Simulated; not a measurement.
**TiO2: a stacking-fault curve**

This session takes TiO2 and sets out to slide the crystal rigidly across a (0 0 1) plane.

A COD entry behind a cell of this session may itself be a prediction, so a difference from it is no test against experiment.

Method: DFT r2SCAN+U, scalar-relativistic, plane waves, PAW.

2 further runs of the same task are left out: 2 set aside as unsound or not needed. Runs told in other sessions of the task aren't counted.

### Step 1. The starting structure

The structure is trigonal, space group P3_121 (No. 152). The conventional cell has a = 5.588 Å, b = 5.588 Å, c = 6.101 Å, α = 90.00°, β = 90.00°, γ = 120.00°. Around Ti (site symmetry 2) lie 4 O at 1.82 Å. O (site symmetry 1) is surrounded by 2 Ti at 1.82 Å.

As a file:

```cif
data_structure
_symmetry_space_group_name_H-M 'P3_121'
_symmetry_Int_Tables_number 152
_cell_length_a 5.5885
_cell_length_b 5.5885
_cell_length_c 6.1006
_cell_angle_alpha 90.000
_cell_angle_beta 90.000
_cell_angle_gamma 120.000
_cell_volume 165.00
loop_
_atom_site_label
_atom_site_type_symbol
_atom_site_symmetry_multiplicity
_atom_site_Wyckoff_symbol
_atom_site_fract_x
_atom_site_fract_y
_atom_site_fract_z
_atom_site_occupancy
Ti1 Ti 3 b 0.46507 0.00000 0.83333 1
O1 O 6 c 0.42002 0.27362 0.71426 1
```

It is built from the cell relaxed beforehand with the same method (18.33 Å³/atom).

### Step 2. Zero of the scan

The input, input.yaml:

```yaml
crystal:
  lattice:
    - [-2.7942485614, -4.8397804774, 0.0]
    - [2.7942485614, -4.8397804774, 0.0]
    - [0.0, 0.0, 12.201250833]
  atoms:
    - { symbol: Ti, position: [0.5349288378, 0.4650711622, 0.1666666667] }
    - { symbol: Ti, position: [0.5349288378, 0.4650711622, 0.6666666667] }
    - { symbol: Ti, position: [1.0, 0.5349288378, 0.3333333333] }
    - { symbol: Ti, position: [1.0, 0.5349288378, 0.8333333333] }
    - { symbol: Ti, position: [0.4650711622, 0.0, 0.0] }
    - { symbol: Ti, position: [0.4650711622, 0.0, 0.5] }
    - { symbol: O, position: [0.5799759288, 0.1464058898, 0.1071324462] }
    - { symbol: O, position: [0.5799759288, 0.1464058898, 0.6071324462] }
    - { symbol: O, position: [0.2736181813, 0.5799759288, 0.2737991129] }
    - { symbol: O, position: [0.2736181813, 0.5799759288, 0.7737991129] }
    - { symbol: O, position: [0.1464058898, 0.2736181813, 0.4404657795] }
    - { symbol: O, position: [0.1464058898, 0.2736181813, 0.9404657795] }
    - { symbol: O, position: [0.7263818187, 0.8535941102, 0.3928675538] }
    - { symbol: O, position: [0.7263818187, 0.8535941102, 0.8928675538] }
    - { symbol: O, position: [0.8535941102, 0.4200240712, 0.2262008871] }
    - { symbol: O, position: [0.8535941102, 0.4200240712, 0.7262008871] }
    - { symbol: O, position: [0.4200240712, 0.7263818187, 0.0595342205] }
    - { symbol: O, position: [0.4200240712, 0.7263818187, 0.5595342205] }
basis:
  ecutwfc: 500
kpoints:
  mp_grid: { grid: [5, 5, 2] }
hamiltonian:
  xc: r2scan
  hubbard: { sites: [{ species: Ti, l: d, u_eff: 4.0 }] }
scf:
  occupations: { method: gaussian, width: 0.05 }
output:
  forces: true
  stress: true
  eigenvalues: true
  write_density: true
  write_potential: true
  elf: true
  volumetric_format: npy
```

The run is started by

```bash
$ dft run input.yaml --threads 2 --pin off --max-ram 5120MiB --backend cpu --events-out ev --progress --plain --runs-dir out
```

What it wrote:

```text
Warning: RAYON_NUM_THREADS=2 ignored (pool sized by the plan → 2); use --threads N
Ti: projections on atomic orbitals take those of the free atom [Ne] 3s2 3p6 3d2 4s2, of charge +0.00 (hamiltonian.pseudopotentials.projection_atoms); the dataset's partial waves leave at most 4.1e-7 of an orbital's norm unspanned inside its sphere
O: projections on atomic orbitals take those of the free atom [He] 2s2 2p4, of charge +0.00 (hamiltonian.pseudopotentials.projection_atoms); the dataset's partial waves leave at most 1.9e-8 of an orbital's norm unspanned inside its sphere
Engine: dft, x86_64-unknown-linux-gnu
Pseudopotentials: kind: paw
Pseudopotential: Ti, paw, valence charge 12, recommended cutoff 500 eV (meta_gga), Ti.paw
Pseudopotential: O, paw, valence charge 6, recommended cutoff 500 eV (meta_gga), O.paw
Functional definition: r2SCAN
  parameter k0 = 0.174
  parameter k1 = 0.065
  parameter a1 = 4.9479
  exchange = r2scan_x(k0 = k0, k1 = k1, a1 = a1)
  correlation = r2scan_c
Crystal: 18 atoms, lattice volume = 330.008 Å³
Basis set: ecut = 500 eV, 8379 PW (Γ), exchange–correlation on 180×180×360 points (64 copies of the dense FFT grid, shifted against one another)
Bands: 90, of which v1, the nominal top of the filled ones, is band 72 counted from 1 (71 counted from 0)
Symmetry: 12 space group operations
Space group: P3121 (ITA 152), of the structure as read, at distance tolerance 6.9e-5 Å
k-points: 10 of 50 (time reversal used)
Non-local potential: Ti, projectors of the file, l = 0: 3, l = 1: 2, l = 2: 3, l = 3: 1
Non-local potential: O, projectors of the file, l = 0: 2, l = 1: 2, l = 2: 1
PAW form: soft (Blöchl's): semilocal exchange-correlation on the pseudo side does not see the compensation charge
PAW frozen core: Ti, regenerated for the run's functional (the file was generated under x = pbe(κ = 0.804, μ = 0.2195149727645171), c = pbe(β = 0.06672455060314922))
PAW frozen core: O, regenerated for the run's functional (the file was generated under x = pbe(κ = 0.804, μ = 0.2195149727645171), c = pbe(β = 0.06672455060314922))
PAW one-centre angular grid: Ti, 590 points (default); XC on 160 Gauss nodes
PAW one-centre angular grid: O, 302 points (default); XC on 160 Gauss nodes
Initial density: superposition of atomic densities (chi_scale 0.1, normalization cell, long waves of neutral atoms under a Hubbard term (reshape's long-wave potential 0.02 eV rms, cloud 2.26 Å wide))
Initial wavefunctions: pseudopotential atomic-orbital guess
Functional: x = r2scan, c = r2scan; τ floored in thin density (d = 2e-4 eV/Å³)
SCF iter   1: F=—  HF=-21858.895682 eV  |F-HF|=—  |Δ(HF+E_count)|=         —  Δρ=8.00e-2  dr2=2.41e1  dr2_τ=3.27e0  ethr=3.10e-3  ⟨swp⟩=5.1  Hψ=3410  notcnv=0
preconditioner: auto → Resta (q_TF=auto, 2.376 Å⁻¹)  ε∞=4.0  [insulator: Δε(μ)=5.115 eV  Ē_g=11.558 eV  σ=0.050 eV  W_gap=1.00  n_scr=68 (ndim 8)  ℏωp=20.0 eV  f_vac=0.122  D(μ)=0.00/eV (n_scr^D=0)  ε∞_Penn≈4.0]
SCF iter   2: F=—  HF=-21855.091508 eV  |F-HF|=—  |Δ(HF+E_count)|=    3.80e0  Δρ=4.87e-2  dr2=6.25e0  dr2_τ=1.47e0  ethr=3.10e-3  ⟨swp⟩=3.0  Hψ=1627  notcnv=0  defer=123
SCF iter   3: F=—  HF=-21855.031364 eV  |F-HF|=—  |Δ(HF+E_count)|=   6.01e-2  Δρ=2.14e-2  dr2=1.78e0  dr2_τ=7.53e-2  ethr=3.10e-3  ⟨swp⟩=2.0  Hψ=1194  notcnv=0  defer=123
SCF iter   4: F=—  HF=-21855.162965 eV  |F-HF|=—  |Δ(HF+E_count)|=   1.32e-1  Δρ=7.78e-3  dr2=3.43e-1  dr2_τ=9.11e-3  ethr=1.24e-3  ⟨swp⟩=2.2  Hψ=1119  notcnv=0  defer=112
SCF iter   5: F=—  HF=-21855.163125 eV  |F-HF|=—  |Δ(HF+E_count)|=   1.60e-4  Δρ=1.74e-3  dr2=2.00e-2  dr2_τ=6.62e-4  ethr=2.38e-4  ⟨swp⟩=2.4  Hψ=1342  notcnv=0  defer=112
SCF iter   6: F=—  HF=-21855.174986 eV  |F-HF|=—  |Δ(HF+E_count)|=   1.19e-2  Δρ=4.99e-4  dr2=1.15e-3  dr2_τ=6.54e-5  ethr=1.39e-5  ⟨swp⟩=2.0  Hψ=1148  notcnv=0  defer=112
SCF iter   7: F=—  HF=-21855.175638 eV  |F-HF|=—  |Δ(HF+E_count)|=   6.52e-4  Δρ=8.24e-5  dr2=2.80e-5  dr2_τ=1.94e-6  ethr=8.02e-7  ⟨swp⟩=2.0  Hψ=1268  notcnv=0  defer=112
SCF iter   8: F=—  HF=-21855.175789 eV  |F-HF|=—  |Δ(HF+E_count)|=   1.51e-4  Δρ=1.83e-5  dr2=1.52e-6  dr2_τ=6.60e-8  ethr=1.95e-8  ⟨swp⟩=2.0  Hψ=1258  notcnv=0  defer=112
SCF iter   9: F=—  HF=-21855.175791 eV  |F-HF|=—  |Δ(HF+E_count)|=   1.66e-6  Δρ=5.25e-6  dr2=1.06e-7  dr2_τ=7.26e-9  ethr=1.05e-9  ⟨swp⟩=2.2  Hψ=1297  notcnv=0  defer=112
SCF iter  10: F=-21855.175791 eV  HF=-21855.175791 eV  |F-HF|=3.40e-9  |Δ(HF+E_count)|=   5.93e-8  Δρ=1.84e-6  dr2=1.31e-8  dr2_τ=8.66e-10  ethr=6.94e-11  ⟨swp⟩=16.2  Hψ=6261  notcnv=0
SCF 1 converged in 10 iterations: F = -21855.175791 eV  dr2 = 1.31e-8
SCF converged after 10 iterations
Free energy (F): -21855.175791 eV
Harris-Foulkes:  -21855.175791 eV  (|F-HF|=3.40e-9)
Internal energy: -21855.175791 eV  (E = F + TS)
E sigma→0 (E₀):  -21855.175791 eV
Fermi energy:    3.474747 eV
--- Per-component energies (eV) ---
  E_band       = -2256.244506
  E_kinetic    = 3742.627997
  E_local      = -15358.287085  (includes V_loc(G=0)·N_el)
  E_nonlocal   = 575.543569
  E_hartree    = 6098.659780
  E_xc         = -1439.300206
  E_vxc        = -2073.878995  (∫ρ·V_xc dr)
  E_hubbard    = 19.747773  (on-site DFT+U / exact-exchange correction)
  E_vhub       = 14.333299  (the Hubbard potential's part of the band-sum identity)
  E_paw        = -8243.810578  (= ΣΔE_a)
  E_vpaw       = -1496.652058  (= ΣTr[D̂ρ^β])
  E_aug_tail   = 0.012470  (compensation charges beyond the density's cutoff)
  E_vtau       = 142.739017  (kinetic-family band-sum trace: ∫τ·v_τ [+ j·A + Jᵃ·Aᵃ] dr)
  E_ewald      = -7248.465477
  E_core_change = -1.904034  (= ΣΔE_core)
  E_smearing   = -0.000000  (= −TS)
  E_closure    = -0.000000  (closes the sum)
  Σ components = -21855.175791   (vs F -21855.175791, Δ=0.00e0)
--- Forces (eV/Å), atoms counted from 1 ---
  atom   1  Ti     0.00139044     0.00000000     0.00000000
  atom   2  Ti     0.00139044     0.00000000    -0.00000000
  atom   3  Ti    -0.00069522     0.00120416     0.00000000
  atom   4  Ti    -0.00069522     0.00120416     0.00000000
  atom   5  Ti    -0.00069522    -0.00120416    -0.00000000
  atom   6  Ti    -0.00069522    -0.00120416    -0.00000000
  atom   7  O      0.00051792    -0.00077297     0.00004508
  atom   8  O      0.00051792    -0.00077297     0.00004508
  atom   9  O      0.00041046     0.00083502     0.00004508
  atom  10  O      0.00041046     0.00083502     0.00004508
  atom  11  O     -0.00092837    -0.00006204     0.00004508
  atom  12  O     -0.00092837    -0.00006204     0.00004508
  atom  13  O     -0.00092837     0.00006204    -0.00004508
  atom  14  O     -0.00092837     0.00006204    -0.00004508
  atom  15  O      0.00051792     0.00077297    -0.00004508
  atom  16  O      0.00051792     0.00077297    -0.00004508
  atom  17  O      0.00041046    -0.00083502    -0.00004508
  atom  18  O      0.00041046    -0.00083502    -0.00004508
  max |Σ_I F_I| component: 1.50e-17 eV/Å
--- Stress (GPa, compression-positive) ---
       -0.010214       0.000000      -0.000000
       -0.000000      -0.010214      -0.000000
       -0.000000       0.000000      -0.013867
  P = ⅓ Tr σ = -0.0114 GPa (-0.114 kbar)
--- Band table (eV; the first three rows and the last of 10) ---
  k-point 0: bands = ["-57.2727", "-57.2686", "-57.2686", "-57.2609", "-57.2609", "-57.2576", "-32.5912", "-32.5779", "-32.5779", "-32.5770", "-32.5681", "-32.5681", "-32.5666", "-32.5420", "-32.5420", "-32.4768", "-32.4768", "-32.4548", "-32.4514", "-32.4514", "-32.4405", "-32.4329", "-32.4329", "-32.4169", "-15.8348", "-15.6312", "-15.6312", "-15.2465", "-15.2465", "-15.1061", "-15.1008", "-15.1008", "-15.0759", "-15.0759", "-15.0650", "-15.0606", "-1.6001", "-1.6001", "-1.5901", "-1.5901", "-1.5852", "-1.5210", "-1.4817", "-1.4817", "-1.4811", "-1.4811", "-1.4399", "-1.3391", "-0.9500", "-0.9453", "-0.9344", "-0.9344", "-0.5946", "-0.5946", "-0.3278", "-0.3278", "-0.1603", "-0.0406", "-0.0406", "0.0659", "0.1602", "0.1602", "0.3249", "0.5097", "0.5097", "0.5977", "0.9119", "0.9453", "0.9453", "1.1967", "1.1967", "1.2425", "5.7070", "5.7477", "5.9533", "5.9533", "6.1098", "6.1339", "6.1339", "6.2138", "6.2138", "6.4940", "6.4979", "6.4979", "6.9553", "6.9553", "7.1685", "7.4465", "7.4465", "7.4863"]
  k-point 1: bands = ["-57.2716", "-57.2716", "-57.2646", "-57.2646", "-57.2585", "-57.2585", "-32.5871", "-32.5871", "-32.5716", "-32.5716", "-32.5702", "-32.5702", "-32.5627", "-32.5627", "-32.5098", "-32.5098", "-32.4565", "-32.4565", "-32.4482", "-32.4482", "-32.4449", "-32.4449", "-32.4215", "-32.4215", "-15.7795", "-15.7795", "-15.4350", "-15.4350", "-15.1151", "-15.1151", "-15.1032", "-15.1032", "-15.0901", "-15.0901", "-15.0647", "-15.0647", "-1.5943", "-1.5943", "-1.5709", "-1.5709", "-1.5665", "-1.5665", "-1.5487", "-1.5487", "-1.4315", "-1.4315", "-1.3827", "-1.3827", "-0.9801", "-0.9801", "-0.8420", "-0.8420", "-0.7336", "-0.7336", "-0.1258", "-0.1258", "-0.0905", "-0.0905", "-0.0282", "-0.0282", "0.0786", "0.0786", "0.2663", "0.2663", "0.6650", "0.6650", "1.0502", "1.0502", "1.0605", "1.0605", "1.1346", "1.1346", "5.8526", "5.8526", "5.8541", "5.8541", "6.0636", "6.0636", "6.2591", "6.2591", "6.2599", "6.2599", "6.4981", "6.4981", "7.0221", "7.0221", "7.2961", "7.2961", "7.5532", "7.5532"]
  k-point 2: bands = ["-57.2716", "-57.2684", "-57.2675", "-57.2618", "-57.2609", "-57.2584", "-32.5896", "-32.5837", "-32.5747", "-32.5735", "-32.5723", "-32.5710", "-32.5646", "-32.5414", "-32.5335", "-32.4853", "-32.4785", "-32.4544", "-32.4469", "-32.4457", "-32.4428", "-32.4403", "-32.4279", "-32.4201", "-15.7828", "-15.6229", "-15.5840", "-15.2941", "-15.2523", "-15.1253", "-15.1062", "-15.0988", "-15.0963", "-15.0783", "-15.0697", "-15.0649", "-1.6186", "-1.6087", "-1.5871", "-1.5652", "-1.5582", "-1.5135", "-1.5119", "-1.4867", "-1.4824", "-1.4796", "-1.4329", "-1.3632", "-0.9410", "-0.8997", "-0.8664", "-0.8517", "-0.6574", "-0.6183", "-0.4444", "-0.3807", "-0.2005", "-0.0407", "0.0170", "0.0401", "0.1583", "0.2129", "0.2495", "0.4601", "0.5651", "0.6346", "0.7754", "0.8950", "1.0382", "1.0728", "1.1032", "1.1666", "5.8087", "5.8334", "6.0271", "6.0330", "6.1275", "6.1459", "6.2397", "6.3899", "6.4024", "6.4693", "6.5352", "6.7893", "7.1641", "7.2057", "7.2475", "7.3099", "7.5630", "7.5884"]
  k-point 9: bands = ["-57.2678", "-57.2678", "-57.2644", "-57.2644", "-57.2610", "-57.2610", "-32.5879", "-32.5879", "-32.5817", "-32.5817", "-32.5727", "-32.5727", "-32.5386", "-32.5386", "-32.5072", "-32.5072", "-32.4805", "-32.4805", "-32.4463", "-32.4463", "-32.4352", "-32.4352", "-32.4243", "-32.4243", "-15.5962", "-15.5962", "-15.4426", "-15.4426", "-15.2875", "-15.2875", "-15.0950", "-15.0950", "-15.0873", "-15.0873", "-15.0801", "-15.0801", "-1.6367", "-1.6367", "-1.5707", "-1.5707", "-1.5293", "-1.5293", "-1.5014", "-1.5014", "-1.4782", "-1.4782", "-1.4238", "-1.4238", "-0.8914", "-0.8914", "-0.6710", "-0.6710", "-0.5827", "-0.5827", "-0.4552", "-0.4552", "-0.2977", "-0.2977", "-0.0896", "-0.0896", "0.1447", "0.1447", "0.4105", "0.4105", "0.4806", "0.4806", "0.7890", "0.7890", "0.9579", "0.9579", "1.0398", "1.0398", "5.9467", "5.9467", "6.1449", "6.1449", "6.2874", "6.2874", "6.5959", "6.5959", "6.9266", "6.9266", "6.9896", "6.9896", "7.1862", "7.1862", "7.3590", "7.3590", "7.5220", "7.5220"]
Occupation matrices written to <dir>
```

Wall time 35 s (2 threads of Intel Xeon Platinum 8259CL at 2.50GHz (Skylake/Cascade Lake), shared host); peak memory 1.7 GiB.

Density in a lattice plane of the grid's cell (edges 5.59 and 12.20 Å, at 0.146 of the third edge), which holds O.

Ten even steps from '0' (0.01 e/Å³) to '9' (6.96 e/Å³):
```
0021000000
0010000000
0000000000
0000000000
0000000000
0000000000
0000013000
0000059200
0000011000
0001200000
0021000000
0010000000
0000000000
0000000000
0000000000
0000000000
0000013000
0000059200
0000011000
0001200000
```
Columns run along the first of these edges and rows up along the second, over one cell in 10 and 20 even steps from the bottom left corner. Atoms in the plane (fractional): O at (0.58, 0.11), O at (0.58, 0.61).

ELF in the same plane.

Ten even steps from ' ' (0.00) to '@' (0.82):
```
==@@@@**..          
--%%@@%%..  ::..    
  ::++--    ..      
                    
==::              --
==::    ..++**--  ..
        **@@@@@@::  
        ##@@==@@++  
        ..**@@%%--  
..****::**::....    
==@@@@**..          
--%%@@%%..  ::..    
  ::++--    ..      
                    
==::              --
==::    ..++**--  ..
        **@@@@@@::  
        ##@@==@@++  
        ..**@@%%--  
..****::**::....    
```
Columns run along the first of these edges and rows up along the second, over one cell in 10 and 20 even steps from the bottom left corner. Atoms in the plane (fractional): O at (0.58, 0.11), O at (0.58, 0.61).

Both are smooth fields of the valence electrons: close to the nuclei they are not physical.

Outside the cores ELF peaks at 0.84 in the shell around O, 0.6 Å from O; 0.84 beside O, off the lines to its neighbours, 0.6 Å from O.

The cell is repeated 2 times, 18 atoms in all. The reference gives a free energy of -21855.1758 eV, pressure -0.01 GPa, largest force 0.001 eV/Å and gap on the mesh 4.46 eV.

### Step 3. The scan: a stacking-fault curve

The cut lies on the cell's a–b face, a (0 0 1) plane of area 27.05 Å², between layers 0.73 Å apart (Ti below, O above); the cell is 12.2 Å thick. Vector c is tilted by f times 1·a + 1·b (length 9.680 Å) with the atoms' Cartesian places fixed: one unrelaxed fault per cell.

### Step 4. At f = 0.167

The input, input.yaml:

```yaml
crystal:
  lattice:
    - [-2.7942485614, -4.8397804774, 0.0]
    - [2.7942485614, -4.8397804774, 0.0]
    - [0.0, -1.6135828112, 12.201250833]
  atoms:
    - { symbol: Ti, position: [0.4009742745, 0.3311165989, 0.8035666667] }
    - { symbol: Ti, position: [0.4843242745, 0.4144665989, 0.3035666667] }
    - { symbol: Ti, position: [0.8382621033, 0.3731909411, 0.9702333333] }
    - { symbol: Ti, position: [0.9216121033, 0.4565409411, 0.4702333333] }
    - { symbol: Ti, position: [0.3588999322, -0.10617123, 0.6369] }
    - { symbol: Ti, position: [0.4422499322, -0.02282123, 0.1369] }
    - { symbol: O, position: [0.4559457201, 0.0223756811, 0.7440324462] }
    - { symbol: O, position: [0.5392957201, 0.1057256811, 0.2440324462] }
    - { symbol: O, position: [0.1218046392, 0.4281623867, 0.9106991129] }
    - { symbol: O, position: [0.2051546392, 0.5115123867, 0.4106991129] }
    - { symbol: O, position: [0.1335090144, 0.2607213059, 0.0773657795] }
    - { symbol: O, position: [0.0501590144, 0.1773713059, 0.5773657795] }
    - { symbol: O, position: [0.7214195674, 0.8486318589, 0.0297675538] }
    - { symbol: O, position: [0.6380695674, 0.7652818589, 0.5297675538] }
    - { symbol: O, position: [0.7097151923, 0.2761451533, 0.8631008871] }
    - { symbol: O, position: [0.7930651923, 0.3594951533, 0.3631008871] }
    - { symbol: O, position: [0.3039284866, 0.6102862341, 0.6964342205] }
    - { symbol: O, position: [0.3872784866, 0.6936362341, 0.1964342205] }
basis:
  ecutwfc: 500
kpoints:
  mp_grid: { grid: [5, 5, 2] }
hamiltonian:
  xc: r2scan
  hubbard: { sites: [{ species: Ti, l: d, u_eff: 4.0 }] }
scf:
  occupations: { method: gaussian, width: 0.05 }
output:
  forces: true
  stress: true
  eigenvalues: true
```

The run is started by

```bash
$ dft run input.yaml --threads 2 --pin off --max-ram 5120MiB --backend cpu --events-out ev --progress --plain --runs-dir out
```

What it wrote (excerpt; [...] marks lines left out):

```text
Warning: RAYON_NUM_THREADS=2 ignored (pool sized by the plan → 2); use --threads N
Ti: projections on atomic orbitals take those of the free atom [Ne] 3s2 3p6 3d2 4s2, of charge +0.00 (hamiltonian.pseudopotentials.projection_atoms); the dataset's partial waves leave at most 4.1e-7 of an orbital's norm unspanned inside its sphere
O: projections on atomic orbitals take those of the free atom [He] 2s2 2p4, of charge +0.00 (hamiltonian.pseudopotentials.projection_atoms); the dataset's partial waves leave at most 1.9e-8 of an orbital's norm unspanned inside its sphere
[...]
[... 4 set-up lines as earlier in the session ...]
[...]
Crystal: 18 atoms, lattice volume = 330.008 Å³
[...]
SCF converged after 14 iterations
Free energy (F): -21850.300490 eV
[...]
E sigma→0 (E₀):  -21850.300490 eV
Fermi energy:    3.548674 eV
[...]
--- Forces (eV/Å), atoms counted from 1 ---
  atom   1  Ti     0.34115521     0.98364965    -0.47424748
  atom   2  Ti    -0.01740888     0.25727701    -0.35907664
  atom   3  Ti    -1.19448847    -5.40971987     1.86138513
  atom   4  Ti    -0.07845864    -0.04258346    -0.62018380
  atom   5  Ti     0.07667022    -0.03166391    -0.63751948
  atom   6  Ti    -0.43083402    -0.40484772    -1.17691357
  atom   7  O      0.10289205    -0.23142515     0.28689302
  atom   8  O      0.22203190    -0.83409291     0.48663322
[...]
--- Stress (GPa, compression-positive) ---
       -1.951117      -0.607699      -0.855209
       -0.607699      -4.244732       2.156507
       -0.855210       2.156511       0.748623
  P = ⅓ Tr σ = -1.8157 GPa (-18.157 kbar)
--- Band table (eV; the first three rows and the last of 26) ---
[...]
Occupation matrices written to <dir>
```

It took 1.7 min on 2 threads of Intel Xeon Platinum 8259CL at 2.50GHz (Skylake/Cascade Lake), shared host; peak memory 2.2 GiB.

(Continued in part 2 of 2.)
